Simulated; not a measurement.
# Si on a Si(100) slab cut from the Fd-3m phase: a line through an energy map

How does the energy of Si on a Si(100) slab cut from the Fd-3m phase (4 atoms of substrate and one adsorbate in a 1 × 1 cell) vary with height of Si5 above the plane of Si4, at position of Si5 along the diagonal of the surface cell, from above Si4 = 2.70 Å?

Program: an electronic-structure code. Level of theory: DFT LDA, scalar-relativistic, plane waves, PAW. These are calculated values, not measurements.

7 further runs of the same task are left out: 7 set aside as unsound or not needed.

## 1. The system as given

Symmetry: Pmm2, No. 25, orthorhombic system. The conventional cell has a = 3.820 Å, b = 3.820 Å, c = 21.065 Å, α = 90.00°, β = 90.00°, γ = 90.00°. Si (site symmetry mm2) has 2 Si at 2.34 Å as nearest neighbours. Around Si (site symmetry mm2) lie 5 Si at 2.34 to 2.41 Å. Si (site symmetry mm2) has 6 Si at 2.16 to 2.37 Å as nearest neighbours. Si (site symmetry mm2) has 2 Si at 2.32 Å as nearest neighbours. Si (site symmetry mm2) is surrounded by 3 Si at 2.16 to 2.41 Å.

Coordinates:

```
Si
1.0
     3.81951    0.00000    0.00000
     0.00000    3.81951    0.00000
     0.00000    0.00000   21.06453
Si
5
Direct
  0.00000 0.50000 0.18989
  0.00000 0.00000 0.25400
  0.50000 0.00000 0.32028
  0.50000 0.50000 0.38285
  0.00000 0.00000 0.36861
```

This is the geometry of the first run shown, built on a cell relaxed beforehand with the same method.

## 2. The scan

Atoms count from 1 in the order of the input.

Si is moved along a line over the surface and along the normal, above a rigid substrate.

First coordinate, position of Si5 along the diagonal of the surface cell, from above Si4: 8 values from 0.00 to 4.73 Å, periodic. Second coordinate, height of Si5 above the plane of Si4: 8 values from −0.30 to 3.97 Å.

Nothing else is relaxed. Points are written as (first, second).

## 3. The run at (2.70 Å, −0.30 Å)

A dipole layer in the vacuum cancels the field that periodic copies would set up if the slab's two faces differ.

input.yaml reads:

```yaml
crystal:
  lattice:
    - [3.8195065206, 0.0, 0.0]
    - [0.0, 3.8195065206, 0.0]
    - [0.0, 0.0, 21.064525245]
  atoms:
    - { symbol: Si, position: [0.0, 0.5, 0.1898927203] }
    - { symbol: Si, position: [0.0, 0.0, 0.254000478] }
    - { symbol: Si, position: [0.5, 0.0, 0.3202822601] }
    - { symbol: Si, position: [0.5, 0.5, 0.3828486591] }
    - { symbol: Si, position: [1.0, 1.0, 0.3686067051], spin: 2.0 }
basis:
  ecutwfc: 420
kpoints:
  mp_grid: { grid: [7, 7, 1] }
hamiltonian:
  xc: lda
  pseudopotentials: { kind: paw, paw: { folder: soft_1 } }
scf:
  occupations: { method: gaussian, width: 0.05 }
output:
  forces: true
  eigenvalues: true
  populations: true
magnetization:
  spin_polarized: true
efield:
  axis: 3
  dipole_correction: true
  ramp_width: 0.04
```

Started as:

```sh
$ dft run input.yaml --threads 1 --pin off --max-ram 3072MiB --backend cpu --events-out ev --progress --plain --runs-dir out
```

The program printed (excerpt; [...] marks lines left out):

```text
Warning: <dir> the record states the generating functional pbe (its physics header spells it `PBE`), which answers neither for hamiltonian.xc's functional nor for the lda family's — results may be inconsistent (PPs are generated against a specific XC)
Warning: RAYON_NUM_THREADS=1 ignored (pool sized by the plan → 1); use --threads N
[...]
Pseudopotentials: kind: paw
Pseudopotential: Si, paw, valence charge 4, recommended cutoff 420 eV (normal), <dir>
Functional definition: SPW92
[...]
Crystal: 5 atoms, lattice volume = 307.303 Å³
Basis set: ecut = 420 eV, 5999 PW (Γ)
Bands: 16, of which v1, the nominal top of the filled ones, is band 10 counted from 1 (9 counted from 0)
Symmetry: 4 space group operations
k-points: 16 of 49
[...]
Starting moments: Σ|m| = 2 μB on 1 of 5 sites
[...]
SCF iter   1: F=—  HF=-3038.673072 eV  |F-HF|=—  |Δ(HF+E_count)|=         —  Δρ=1.60e-2 (↑1.29e-2 ↓1.60e-2)  dr2=5.73e0  dr2_m=2.20e-1  M=0.728 μB ∫|m|=0.740 μB  β_m=0.30  ethr=3.10e-3  p=-0.000 e·Å  D=-3.50e-8 V/Å  ΔV_dip=0.00 eV  dr2_dipole=2.27e-1  V_vac-E_F(+/−)=6.72/6.72 eV  [...]
spin=Collinear: Resta preconditioning applied to the charge; magnetization (m = ρ↑ − ρ↓) channel mixes plain (no charge-response kernel on spin).
[...]
spin=Collinear: LDOS preconditioning applied to the charge; magnetization (m = ρ↑ − ρ↓) channel mixes plain (no charge-response kernel on spin).
[...]
spin-set hold released at iteration 8 (site moments contracting): the magnetisation degrees of freedom join the quasi-Newton model from the next iteration; the mixer history was flushed
[...]
density mixer auto → msr1: a metal under ldos (density of states about μ 1.03 of a free-electron gas's, 22 screened modes)
[...]
WARN: the starting moments were not kept: the SCF closed with an absolute magnetisation of 1.1e-5 μB, where they sum to 2 μB in size (1 site). That is at most 0.1 of that sum. Measured as dr2_m measures the in/out step, that magnetisation stands 6.8e-12 eV from none, at or under the [...]
SCF converged after 17 iterations
Magnetization: -0.0000 μB (10.0000 up, 10.0000 down)
Absolute magnetization: 0.0000 μB (∫|ρ↑−ρ↓|, with the PAW one-centre terms)
Spin contamination: 0.0000 ħ² per cell (⟨S²⟩ above its minimum at these occupations)
Per-site moments (μB) at R_I (Å): [(1.1151760252361294e-7, 0.9648212107935072), (-4.744479725122504e-7, 0.9648212107935072), (-7.528386401180877e-7, 0.8926925105940028), (-1.4001311030028846e-6, 0.9571512022686024), (-1.0653780607324438e-6, 0.8926925105940028)]
Free energy (F): -3038.002892 eV
[...]
E sigma→0 (E₀):  -3038.000537 eV
Entropy (-TS):   -0.004711 eV (-0.942 meV/atom)
Fermi energy:    -1.701045 eV
Dipole field:    D = 0.015668 V/Å  (p = 0.026608 e·Å, saw-weighted, corrected)
Work function:   Φ+ = 5.2054 eV   Φ− = 5.5354 eV
Levels:          The Fermi level and band energies are counted from a zero that moves with the ramp; work functions are not
[...]
--- Forces (eV/Å), atoms counted from 1 ---
  atom   1  Si     0.00000000     0.00000000     0.08069201
  atom   2  Si     0.00000000     0.00000000    -1.29319204
  atom   3  Si     0.00000000     0.00000000    -3.55864734
  atom   4  Si     0.00000000     0.00000000     1.39973262
  atom   5  Si     0.00000000     0.00000000     3.37145885
[...]
--- Band table (eV; the first three rows and the last of 32) ---
  k-point 0 ↑: bands = ["-15.2354", "-11.5227", "-8.3838", "-6.6882", "-5.7944", "-5.0106", "-4.2208", "-2.8947", "-2.1669", "-1.9651", "-1.5704", "0.0082", "0.6671", "0.7456", "1.4984", "2.8586"]
[...]
--- Löwdin populations: 5 sites ---
  site symbol       q [e]    m [muB]
     0     Si      3.9775     0.0000
     1     Si      3.9507    -0.0000
     2     Si      3.8145    -0.0000
     3     Si      3.9970    -0.0000
     4     Si      3.8150    -0.0000
  spilling = 0.022268 (of n_electrons = 20.000000)
```

Run time: 29 s. Hardware: 1 thread of Arm Neoverse V1, shared host; peak memory 0.44 GiB.

This gives work function 5.21 eV (top face), 5.54 eV (bottom face); dipole along +c 0.027 e·Å per cell.

## 4. Grid point (2.70 Å, 0.37 Å)

Changes to input.yaml since step 3:

```diff
@@ -10,3 +10,3 @@
     - { symbol: Si, position: [0.5, 0.5, 0.3828486591] }
-    - { symbol: Si, position: [1.0, 1.0, 0.3686067051], spin: 2.0 }
+    - { symbol: Si, position: [1.0, 1.0, 0.4004137357], spin: 2.0 }
 basis:
@@ -24,2 +24,6 @@
   populations: true
+  write_density: true
+  write_potential: true
+  elf: true
+  volumetric_format: npy
 magnetization:
```

Started as:

```sh
$ dft run input.yaml --threads 1 --pin off --max-ram 3072MiB --backend cpu --events-out ev --progress --plain --runs-dir out
```

The program printed:

```text
[... 48 lines left out ...]
SCF 1 converged in 20 iterations: F = -3038.980849 eV  dr2 = 9.24e-12
WARN: the starting moments were not kept: the SCF closed with an absolute magnetisation of 3.5e-5 μB, where they sum to 2 μB in size (1 site). That is at most 0.1 of that sum. Measured as dr2_m measures the in/out step, that magnetisation stands 6.5e-11 eV from none, at or under the dr2_threshold of 1.0e-7 eV: it is no larger than a step whose dr2_m would equal this threshold. The system may hold no moment; this SCF shows only that its start led to no more than that. To try another start: raise the starting moments (crystal.atoms[].spin, magnetization.per_species, magnetization.initial_magnetization, or on a non-collinear deck that types none of these the spinor_matrix: blocks that start its atoms; where the total moment is fixed, keep their sum and leave initial_magnetization as it is; typed ones take the place of any that the run laid by itself, positive ones on a crystal's lanthanoids without a Hubbard term where scf.initial_density.shell_occupations: [] is typed) or, if the notice of its spin-set hold's release reads "site moments contracting" or "site moments show no strong build", lengthen the hold (scf.mixing.spin_hold: { on: { confirm: 4 } }). Each may lead to a state that holds a moment. A second SCF, from the converged charge density, with the starting moments and any scf.initial_density.shell_occupations laid on it anew, would have followed, and was not run: the deck does not ask for one (magnetization.retry_lost_moments is false, the default). To let it run, set magnetization.retry_lost_moments: true and run the deck again, where that key's refused combinations let it; where memory then withholds it, that run's warning says so.
WARN: The output density's exchange-correlation potential varies sharply where the density is thin. Do not read a vacuum level from v_tot or v_xc, or from such a field of the output density. On a cell that repeats whose density bears no net charge and no dipole along the vacuum's axis use v_es (v_loc + v_h of the components); under efield.dipole_correction with no amplitude use v_es + v_field, which holds any external_charges[].barrier, or the levels of the report's work_function block, which leave it out; under a non-zero efield.amplitude the vacuum is tilted and has no level; on a cell that repeats and bears such a dipole with no correction it is tilted too, and efield.dipole_correction with no amplitude gives each side of its ramp a level where efield: is served; in a cell that repeats whose density bears a net charge (total_charge, or a fill off its count) it is curved and has none; of a slab under crystal.periodic whose density bears no net charge use v_es, which has a level on each side, short of where the two are joined; of another it falls or rises all the way out and has none; of a slab beside external_charges read slab_vacuum_level instead, which it has where they leave it neutral. The grid or the basis barely resolves most such structure, and the values can differ between equally converged runs; as a rule a tighter scf.convergence.dr2_threshold does not remove it. Where the density itself ripples (under the LDA too) a higher basis.ecutwfc lessens it. The files hold the spikes' plane waves up to the density's cutoff. Files: v_tot_of_output_density and the like, and their columns of v_z.tsv (output.write_potential); v_xc_of_output_density and the like, and their columns of v_comp_z.tsv (output.write_potential_components). Measured: with its Gaussian average of σ = 0.25 Å subtracted twice, the exchange-correlation potential is over 0.1 eV at 42 of the grid points where the equally averaged density (valence and model cores) is under 1e-3 e/Å³, and 0.145 eV at the most among them, at an averaged density of 2.0e-6 e/Å³. The input density's (outcome.potential() and, of a run that writes arrays, v_tot and v_xc) is over 0.1 eV, so measured, at 42 points of its own thin density, 0.145 eV at the most. See output.write_potential in the manual, Limitations
this state was not tested for a lower state beside it, because the mixer in use, unlike msr1, does not test its closes by its own steps (another_mixer; see scf.mixing.algorithm and scf.lower_state_search)
SCF converged after 20 iterations
Magnetization: 0.0000 μB (10.0000 up, 10.0000 down)
Absolute magnetization: 0.0000 μB (∫|ρ↑−ρ↓|, with the PAW one-centre terms)
Spin contamination: 0.0000 ħ² per cell (⟨S²⟩ above its minimum at these occupations)
Per-site moments (μB) at R_I (Å): [(9.902024823274186e-7, 0.9648212107935072), (3.3933183471472353e-7, 0.9648212107935072), (3.943677991912203e-6, 0.9571512022686024), (6.117263883623372e-6, 0.9571512022686024), (6.131918004832361e-6, 1.051371001003013)]
Free energy (F): -3038.980849 eV
Harris-Foulkes:  -3038.980849 eV  (|F-HF|=2.43e-10)
Internal energy: -3038.974033 eV  (E = F + TS)
E sigma→0 (E₀):  -3038.977441 eV
Entropy (-TS):   -0.006817 eV (-1.363 meV/atom)
Fermi energy:    -1.398932 eV
Dipole field:    D = 0.023645 V/Å  (p = 0.040155 e·Å, saw-weighted, corrected)
Work function:   Φ+ = 4.7825 eV   Φ− = 5.2805 eV
Levels:          The Fermi level and band energies are counted from a zero that moves with the ramp; work functions are not
--- Per-component energies (eV) ---
  E_band       = -125.400573
  E_kinetic    = 197.654761
  E_local      = -4522.893404  (includes V_loc(G=0)·N_el)
  E_nonlocal   = 118.820526
  E_hartree    = 2162.790850
  E_xc         = -277.335394
  E_vxc        = -236.435184  (∫ρ·V_xc dr)
  E_paw        = -2422.562211  (= ΣΔE_a)
  E_vpaw       = -7.987358  (= ΣTr[D̂ρ^β])
  E_aug_tail   = 0.000198  (compensation charges beyond the density's cutoff)
  E_efield     = 0.000475  (sawtooth field / dipole correction)
  E_vefield    = -0.141841  (∫n·V_field dr)
  E_ewald      = 1704.128512
  E_core_change = 0.421654  (= ΣΔE_core)
  E_smearing   = -0.006817  (= −TS)
  E_closure    = -0.000000  (closes the sum)
  Σ components = -3038.980849   (vs F -3038.980849, Δ=0.00e0)
--- Forces (eV/Å), atoms counted from 1 ---
  atom   1  Si     0.00000000     0.00000000     0.25247080
  atom   2  Si     0.00000000     0.00000000    -0.31532826
  atom   3  Si     0.00000000     0.00000000    -1.21041018
  atom   4  Si     0.00000000     0.00000000     1.25204425
  atom   5  Si     0.00000000     0.00000000     0.02124507
  max |Σ_I F_I| component: 2.17e-5 eV/Å
--- Band table (eV; the first three rows and the last of 32) ---
  k-point 0 ↑: bands = ["-13.9660", "-11.3865", "-8.1674", "-5.1691", "-4.8687", "-4.8674", "-3.6655", "-2.7339", "-2.1131", "-1.7855", "-0.9230", "0.0047", "0.9156", "0.9462", "0.9625", "1.9876"]
  k-point 1 ↑: bands = ["-13.7938", "-11.2032", "-8.1307", "-6.5324", "-4.9793", "-4.7280", "-3.8026", "-2.5468", "-1.9743", "-1.7989", "-0.8729", "0.2301", "0.9470", "1.3384", "1.7208", "2.6218"]
  k-point 2 ↑: bands = ["-13.3075", "-10.6688", "-8.7712", "-7.5972", "-5.8955", "-4.3481", "-3.7609", "-2.8637", "-1.9104", "-1.5884", "-1.3283", "0.5677", "1.3558", "1.5212", "2.1280", "2.7029"]
  k-point 15 ↓: bands = ["-11.0418", "-9.7066", "-8.8618", "-8.4939", "-7.6947", "-5.9712", "-5.3813", "-4.4394", "-3.1306", "-2.1849", "-1.8226", "-0.5894", "-0.1240", "1.6616", "2.3931", "3.3583"]
--- Löwdin populations: 5 sites ---
  site symbol       q [e]    m [muB]
     0     Si      3.9601     0.0000
     1     Si      3.9643    -0.0000
     2     Si      3.8561     0.0000
     3     Si      4.0391     0.0000
     4     Si      3.8476     0.0000
  spilling = 0.016631 (of n_electrons = 20.000000)
```

It took 38 s on 1 thread of Arm Neoverse V1, shared host; peak memory 0.44 GiB.

Read from this run: work function 4.78 eV (top face), 5.28 eV (bottom face); dipole along +c 0.040 e·Å per cell.

Plane-averaged electrostatic potential energy of an electron across the slab, counted from the Fermi level:

z (Å), V (eV) and a bar:
```
     0.00       5.28 ##############################
     0.29       5.28 ##############################
     0.59       5.28 ##############################
     0.88       5.27 ##############################
     1.17       5.26 ##############################
     1.46       5.24 ##############################
     1.76       5.20 ##############################
     2.05       5.10 ##############################
     2.34       4.89 #############################
     2.63       4.45 ############################
     2.93       3.52 ###########################
     3.22       1.63 #######################
     3.51      -1.58 #################
     3.80      -3.22 ##############
     4.10      -3.74 #############
     4.39      -4.01 #############
     4.68      -3.60 #############
     4.97      -3.96 #############
     5.27      -3.79 #############
     5.56      -3.87 #############
     5.85      -3.53 ##############
     6.14      -3.35 ##############
     6.44      -4.16 ############
     6.73      -4.21 ############
     7.02      -4.78 ###########
     7.31      -5.25 ##########
     7.61      -6.83 #######
     7.90      -9.67 ##
     8.19     -10.84 
     8.48      -9.86 ##
     8.78      -6.46 ########
     9.07      -1.84 #################
     9.36       1.73 #######################
     9.65       3.36 ##########################
     9.95       4.14 ############################
    10.24       4.49 #############################
    10.53       4.65 #############################
    10.82       4.73 #############################
    11.12       4.76 #############################
    11.41       4.77 #############################
    11.70       4.78 #############################
    12.00       4.78 #############################
    12.29       4.78 #############################
    12.58       4.78 #############################
    12.87       4.78 #############################
    13.17       4.78 #############################
    13.46       4.78 #############################
    13.75       4.78 #############################
    14.04       4.78 #############################
    14.34       4.78 #############################
```

Site by site:

```
atom  Löwdin electrons
 Si1              3.96
 Si2              3.96
 Si3              3.86
 Si4              4.04
 Si5              3.85
```

The Löwdin counts miss 0.33 of the 20 electrons, which the atomic orbitals do not span, so they are no charges.

Density in a lattice plane of the grid's cell (edges 3.82 and 21.06 Å, at 0.000 of the third edge), which holds Si.

Values in e/Å³, 12 rows by 6 columns:
```
0.00 0.00 0.00 0.00 0.00 0.00
0.00 0.00 0.00 0.00 0.00 0.00
0.00 0.00 0.00 0.00 0.00 0.00
0.00 0.00 0.00 0.00 0.00 0.00
0.00 0.00 0.00 0.00 0.00 0.00
0.01 0.01 0.00 0.00 0.00 0.01
0.23 0.35 0.16 0.07 0.16 0.35
0.21 0.28 0.37 0.18 0.37 0.28
0.15 0.34 0.22 0.13 0.22 0.34
0.06 0.04 0.02 0.01 0.02 0.04
0.00 0.00 0.00 0.00 0.00 0.00
0.00 0.00 0.00 0.00 0.00 0.00
```
Columns run along the first of these edges and rows up along the second, over one cell in 6 and 12 even steps from the bottom left corner. Atoms in the plane (fractional): Si at (0.00, 0.25), Si at (0.50, 0.32), Si at (1.00, 0.40).

ELF in the same plane.

Ten even steps from '0' (0.00) to '9' (0.91):
```
000000
000000
000000
000000
000000
000000
000000
000000
000000
420002
993039
864146
666366
688488
556365
541014
000000
000000
000000
000000
```
Columns run along the first of these edges and rows up along the second, over one cell in 6 and 20 even steps from the bottom left corner. Atoms in the plane (fractional): Si at (0.00, 0.25), Si at (0.50, 0.32), Si at (1.00, 0.40).

Both are smooth fields of the valence electrons: close to the nuclei they are not physical.

The highest ELF values outside the cores: 0.97 beside Si, off the lines to its neighbours, 1.0 Å from Si; 0.93 on the Si–Si line, 1.1 Å from Si.

## 5. Grid point (2.70 Å, 1.04 Å)

Changes to input.yaml since step 4:

```diff
@@ -10,3 +10,3 @@
     - { symbol: Si, position: [0.5, 0.5, 0.3828486591] }
-    - { symbol: Si, position: [1.0, 1.0, 0.4004137357], spin: 2.0 }
+    - { symbol: Si, position: [1.0, 1.0, 0.4322207664], spin: 2.0 }
 basis:
@@ -24,6 +24,2 @@
   populations: true
-  write_density: true
-  write_potential: true
-  elf: true
-  volumetric_format: npy
 magnetization:
```

Started as:

```sh
$ dft run input.yaml --threads 1 --pin off --max-ram 3072MiB --backend cpu --events-out ev --progress --plain --runs-dir out
```

The program printed (excerpt; [...] marks lines left out):

```text
[...]
WARN: the starting moments were not kept: the SCF closed with an absolute magnetisation of 1.8e-5 μB, where they sum to 2 μB in size (1 site). That is at most 0.1 of that sum. Measured as dr2_m measures the in/out step, that magnetisation stands 2.1e-11 eV from none, at or under the [...]
SCF converged after 19 iterations
Magnetization: 0.0000 μB (10.0000 up, 10.0000 down)
Absolute magnetization: 0.0000 μB (∫|ρ↑−ρ↓|, with the PAW one-centre terms)
Spin contamination: 0.0000 ħ² per cell (⟨S²⟩ above its minimum at these occupations)
Per-site moments (μB) at R_I (Å): [(2.897672701178903e-6, 0.9648212107935072), (3.9336728117678516e-7, 0.9648212107935072), (3.671058906091759e-7, 0.9571512022686024), (4.772507305499091e-8, 0.9571512022686024), (2.2367934689950167e-6, 1.193823392349069)]
Free energy (F): -3038.572142 eV
[...]
E sigma→0 (E₀):  -3038.569773 eV
Entropy (-TS):   -0.004738 eV (-0.948 meV/atom)
Fermi energy:    -1.369871 eV
Dipole field:    D = 0.034735 V/Å  (p = 0.058990 e·Å, saw-weighted, corrected)
Work function:   Φ+ = 4.6407 eV   Φ− = 5.3724 eV
Levels:          The Fermi level and band energies are counted from a zero that moves with the ramp; work functions are not
[...]
--- Forces (eV/Å), atoms counted from 1 ---
  atom   1  Si     0.00000000     0.00000000     0.28120307
  atom   2  Si     0.00000000     0.00000000    -0.36624966
  atom   3  Si     0.00000000     0.00000000    -0.52456015
  atom   4  Si     0.00000000     0.00000000     1.62337571
  atom   5  Si     0.00000000     0.00000000    -1.01372442
[...]
--- Band table (eV; the first three rows and the last of 32) ---
  k-point 0 ↑: bands = ["-13.0554", "-11.1339", "-8.4455", "-5.8075", "-4.0732", "-3.7304", "-2.6582", "-2.4890", "-1.8502", "-1.7447", "-0.5862", "-0.0850", "0.4353", "0.9139", "1.0488", "1.3807"]
[...]
--- Löwdin populations: 5 sites ---
  site symbol       q [e]    m [muB]
     0     Si      3.9541     0.0000
     1     Si      3.9670     0.0000
     2     Si      3.9082     0.0000
     3     Si      4.0247     0.0000
     4     Si      3.8818     0.0000
  spilling = 0.013210 (of n_electrons = 20.000000)
```

It took 30 s on 1 thread of Arm Neoverse V1, shared host; peak memory 0.44 GiB.

From the log: work function 4.64 eV (top face), 5.37 eV (bottom face); dipole along +c 0.059 e·Å per cell.

(Part 1 of 2 ends here.)
